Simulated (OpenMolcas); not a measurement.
**Rh⁵⁺ among point charges: CASSCF and CASPT2 levels and susceptibility**

Aim: the splitting of the states of Rh⁵⁺ in the field of 4 point charges, its lowest levels with spin-orbit coupling and its magnetic susceptibility.

The numbers are computed with OpenMolcas 26.06 (state-averaged CASSCF and CASPT2, spin-orbit coupling by RASSI with atomic mean-field integrals), except any that are marked as measured or tabulated.

**1. The system**

| Property | Result |
| --- | --- |
| Species | Rh⁵⁺ (rhodium, Z = 45, 40 electrons) |
| Basis | ANO-RCC-VDZP [6s5p3d1f], 43 functions |
| Scalar Hamiltonian | DKH2, point nucleus |
| Inactive shells | 1s 2s 2p 3s 3p 3d 4s 4p |
| Active space | 4 electrons in 5 orbitals (4d) |
| Some configurations of this space | 4d4 |
| Orbitals | optimised for each spin and parity, averaged over all roots |

Outer shells as boxes (Hund's rule):

4d4
```
4d [↑ ][↑ ][↑ ][↑ ][  ]
```

The ion sits among 4 point charges of -2.5 e arranged as a square (D4h), 1.84 Å from the ion.

Each step is its own input file, run in one work folder so that later steps find the files of earlier ones. Labels, J, g values, rates, χT and fits are worked out afterwards by a script from the matrices that RASSI stores. The input lists half of the charges; inversion (Group=XYZ) makes the rest.

**2. GATEWAY and SEWARD: basis and integrals**

Contents of a.inp:

```
&GATEWAY
Coord
1

Rh 0.0 0.0 0.0
Basis=ANO-RCC-VDZP
Group=XYZ
NoMove
AngMom=0.0 0.0 0.0
AMFI
XField
2 Angstrom 0
1.840000 0.000000 0.000000 -2.500000
0.000000 1.840000 0.000000 -2.500000
&SEWARD
```

Run with:

```console
$ OMP_NUM_THREADS=1 MOLCAS_MEM=1689 MOLCAS_PROJECT=a pymolcas a.inp > a.log
```

Log:

```text
Basis set label: RH.ANO-RCC...6S5P3D1F.

      Electronic valence basis set:
      ------------------
      Associated Effective Charge  45.000000 au
      Associated Actual Charge     45.000000 au
      Nuclear Model: Point charge

      Shell  nPrim  nBasis  Cartesian Spherical Contaminant
         s      21       6        X
         p      18       5        X
         d      13       3                 X
         f       6       1                 X
                  Relativistic Douglas-Kroll-Hess integrals:
                    - DKH order of Hamiltonian: 2
                    - DKH order of Properties : 0
                  Atomic mean-field integrals
```

**3. Reference wave functions, quintets of even parity, 5 roots**

Contents of a.inp:

```
&RASSCF
FileOrb=start.orb
Symmetry=1
Spin=5
nActEl=4 0 0
Inactive=9 9
Ras2=5 0
CIRoot=5 5 1
SDav=5
CIMx=300
Iter=120 100
PrWF=0.3
OrbListing=Nothing
MaxOrb=0
>>> COPY $Project.JobIph JOB001
```

start.orb holds the contracted functions of the basis, ordered by shell, or the orbitals of the step before.

Log, shortened:

```text
[...]
      Number of active orbitals                  5
[...]
      Spin quantum number                      2.0
[...]
      Active orbitals                            5   0
[...]
      Number of CSFs                             5
      Number of root(s) required                 5
[...]
      Convergence after  7 iterations
[...]
      Natural orbitals and occupation numbers for root  1
      sym 1:   1.000000   0.000000   1.000000   1.000000   1.000000
      Natural orbitals and occupation numbers for root  2
      sym 1:  -0.000000   1.000000   1.000000   1.000000   1.000000
      Natural orbitals and occupation numbers for root  3
      sym 1:   1.000000   0.000000   1.000000   1.000000   1.000000
::    RASSCF root number  1 Total energy:  -4789.12320588
::    RASSCF root number  2 Total energy:  -4789.08163234
::    RASSCF root number  3 Total energy:  -4789.00703144
::    RASSCF root number  4 Total energy:  -4789.00703144
::    RASSCF root number  5 Total energy:  -4788.98618529
```

**4. CASSCF: triplets of even parity, 45 roots**

Contents of a.inp:

```
&RASSCF
FileOrb=start.orb
Symmetry=1
Spin=3
nActEl=4 0 0
Inactive=9 9
Ras2=5 0
CIRoot=45 45 1
SDav=45
CIMx=300
Iter=120 100
PrWF=0.3
OrbListing=Nothing
MaxOrb=0
>>> COPY $Project.JobIph JOB002
```

Run with:

```console
$ OMP_NUM_THREADS=1 MOLCAS_MEM=1689 MOLCAS_PROJECT=a pymolcas a.inp > a.log
```

Log, shortened:

```text
[...]
      Number of active orbitals                  5
[...]
      Spin quantum number                      1.0
[...]
      Active orbitals                            5   0
[...]
      Number of CSFs                            45
      Number of root(s) required                45
[...]
      Convergence after  7 iterations
[...]
      Natural orbitals and occupation numbers for root  1
      sym 1:   0.075090   0.969024   1.682304   0.969024   0.304557
      Natural orbitals and occupation numbers for root  2
      sym 1:   0.065118   0.977446   1.037862   1.614363   0.305211
      Natural orbitals and occupation numbers for root  3
      sym 1:   0.065118   0.977446   1.037862   1.614363   0.305211
::    RASSCF root number  1 Total energy:  -4789.03223443
::    RASSCF root number  2 Total energy:  -4789.02689740
::    RASSCF root number  3 Total energy:  -4789.02689740
[...]
::    RASSCF root number 27 Total energy:  -4788.89589160
::    RASSCF root number 28 Total energy:  -4788.88051928
::    RASSCF root number 29 Total energy:  -4788.88051928
::    RASSCF root number 30 Total energy:  -4788.87794131
```

**5. CASSCF: singlets of even parity, 50 roots**

Contents of a.inp:

```
&RASSCF
FileOrb=start.orb
Symmetry=1
Spin=1
nActEl=4 0 0
Inactive=9 9
Ras2=5 0
CIRoot=50 50 1
SDav=50
CIMx=300
Iter=120 100
PrWF=0.3
OrbListing=Nothing
MaxOrb=0
>>> COPY $Project.JobIph JOB003
```

Run with:

```console
$ OMP_NUM_THREADS=1 MOLCAS_MEM=1689 MOLCAS_PROJECT=a pymolcas a.inp > a.log
```

Log, shortened:

```text
[...]
      Number of active orbitals                  5
[...]
      Spin quantum number                      0.0
[...]
      Active orbitals                            5   0
[...]
      Number of CSFs                            50
      Number of root(s) required                50
[...]
      Convergence after  7 iterations
[...]
      Natural orbitals and occupation numbers for root  1
      sym 1:   0.077040   1.463010   1.463010   0.284429   0.712512
      Natural orbitals and occupation numbers for root  2
      sym 1:   0.060652   1.015068   1.731688   0.212842   0.979749
      Natural orbitals and occupation numbers for root  3
      sym 1:   0.060652   1.731688   1.015068   0.212842   0.979749
::    RASSCF root number  1 Total energy:  -4788.99034895
::    RASSCF root number  2 Total energy:  -4788.98846939
::    RASSCF root number  3 Total energy:  -4788.98846939
[...]
::    RASSCF root number 27 Total energy:  -4788.84468377
::    RASSCF root number 28 Total energy:  -4788.84306850
::    RASSCF root number 29 Total energy:  -4788.83194819
::    RASSCF root number 30 Total energy:  -4788.83194819
```

**6. RASSI: spin-orbit coupling between the states**

Contents of a.inp:

```
&RASSI
NrOfJobIphs=3 5 45 50
1 2 3 4 5
1 2 3 4 5 6 7 8 9 10 11 12 13 14 15 16 17 18 19 20 21 22 23 24 25 26 27
28 29 30 31 32 33 34 35 36 37 38 39 40 41 42 43 44 45
1 2 3 4 5 6 7 8 9 10 11 12 13 14 15 16 17 18 19 20 21 22 23 24 25 26 27
28 29 30 31 32 33 34 35 36 37 38 39 40 41 42 43 44 45 46 47 48 49 50
IphNames
JOB001
JOB002
JOB003
EJob
SpinOrbit
DIPRint=1.0
SOCoupling=1000.0
Subsets=2
Property=9
'ANGMOM' 1 'ANGMOM' 2 'ANGMOM' 3 'MLTPL  1' 1 'MLTPL  1' 2 'MLTPL  1' 3
'AMFI' 1 'AMFI' 2 'AMFI' 3
SOProperty=3
'ANGMOM' 1 'ANGMOM' 2 'ANGMOM' 3
```

Run with:

```console
$ OMP_NUM_THREADS=1 MOLCAS_MEM=1689 MOLCAS_PROJECT=a pymolcas a.inp > a.log
```

Log, shortened:

```text
SPIN-FREE ENERGIES:
  (Shifted by EMIN (a.u.) =      -4789.1232058779)
 SF State       Relative EMIN(au)   Rel lowest level(eV)    D:o, cm**(-1)      L_eff
     1             0.0000000000        0.0000000000              0.0000         2.0
     2             0.0415735356        1.1312735348           9124.3364         2.0
     6             0.0909714438        2.4754590937          19965.9241         3.8
     7             0.0963084816        2.6206872919          21137.2685         3.8
     8             0.0963084816        2.6206872919          21137.2685         3.8
     9             0.1033949873        2.8135209367          22692.5767         3.6
    10             0.1033949873        2.8135209367          22692.5767         3.6
    11             0.1034291641        2.8144509325          22700.0777         4.5
     3             0.1161744338        3.1612673891          25497.3410         2.0
     4             0.1161744338        3.1612673891          25497.3410         2.0
[...]
Eigenvalues of complex Hamiltonian:
   -----------------------------------
  (Shifted by EMIN (a.u.) =      -4789.1232058779)
 SO State       Relative EMIN(au)   Rel lowest level(eV)    D:o, cm**(-1)     J-value
     1            -0.0037531214        0.0000000000              0.0000         1.5
     2            -0.0036777854        0.0020499981             16.5344         1.5
     3            -0.0020769810        0.0456101035            367.8703         2.1
     4            -0.0020769810        0.0456101035            367.8703         2.1
     5            -0.0015195312        0.0607790849            490.2164         2.3
     6             0.0394392710        1.1753248728           9479.6344         2.3
     7             0.0398508728        1.1865251277           9569.9705         2.1
     8             0.0398508728        1.1865251277           9569.9705         2.1
     9             0.0409613795        1.2167435538           9813.6986         1.5
    10             0.0410413786        1.2189204419           9831.2564         1.5
    11             0.0864305351        2.4540223114          19793.0248         3.8
[...]
```

These steps: 17 s of run time, 1 thread, shared host.

States without spin-orbit coupling:

```tsv
state	degeneracy	E (cm-1)	free-ion L (%)
5B1	1	0	D (100)
5B2	1	9124	D (100)
3A2	1	19966	H (45)
3E	2	21137	H (41)
3E	2	22693	G (36)
3B1	1	22700	H (64)
5E	2	25497	D (100)
3A2	1	25649	G (35)
3A1	1	25769	G (52)
3B1	1	28957	F (47)
1A1	1	29159	I (78)
1E	2	29571	I (72)
5A1	1	30073	D (100)
1B1	1	30667	I (67)
3B2	1	31600	H (46)
3E	2	31763	G (35)
1B2	1	31899	I (33)
3E	2	32208	H (43)
1A1	1	33999	D (55)
3B2	1	34222	F (50)
3A2	1	34380	P (47)
1E	2	36324	I (33)
3A1	1	36605	G (55)
1B1	1	37786	F (33)
```

With spin-orbit coupling:

```tsv
E (cm-1)	Degeneracy	Label	2S+1	g
0.0	1	A1	5	
16.5	1	A2	5	
367.9	2	E	5	0.00 0.00 3.17
490.2	1	B1	5	
9480	1	B2	5	
9570	2	E	5	0.00 0.00 4.79
9814	1	A1	5	
9831	1	A2	5	
19793	1	A1	3	
19866	2	E	3	0.00 0.00 3.54
20328	1	B2	3	
21094	1	B1	3	
21330	1	A1	3	
21357	1	B1	3	
21763	2	E	3	0.00 0.00 0.51
21996	1	B2	3	
22344	1	A2	3	
22612	2	E	3	0.00 0.00 1.08
22841	2	E	3	0.00 0.00 2.03
23102	1	A1	3	
23222	1	B2	3	
24253	2	E	5	0.00 0.00 2.60
24394	1	A2	3	
24524	1	A1	5
```

The table of states holds 24 of 75 computed; the rest, higher up, is left out. Principal g values are given for doublets only; a zero marks a field direction without first-order Zeeman splitting.

Powder χT (cm³ K/mol): 0.23 at 2 K, 0.55 at 5 K, 0.94 at 10 K, 1.24 at 20 K, 1.46 at 50 K, 1.66 at 100 K, 1.83 at 150 K, 1.98 at 200 K, 2.09 at 250 K, 2.18 at 300 K.

Orbitals of the lowest block (energies include the constant potential of the surroundings):

```tsv
shell	space	energy (hartree)	mean occupation	⟨r²⟩ (bohr²)
1s	inactive	-857.2985	2.000	0.00140
2s	inactive	-127.2065	2.000	0.0236
2p	inactive	-113.8141	6.000	0.0187
3s	inactive	-23.8973	2.000	0.172
3p	inactive	-19.3670	6.000	0.175
3d	inactive	-12.0996	10.000	0.162
4s	inactive	-3.4232	2.000	1.08
4p	inactive	-1.9900	6.000	1.24
4d	RAS2		4.000	1.88
```

[end of part 1 of 2]

Of two timed runs behind this, the shorter took 3.8 s of wall time and the longer 17 s, on one thread (processor not recorded).
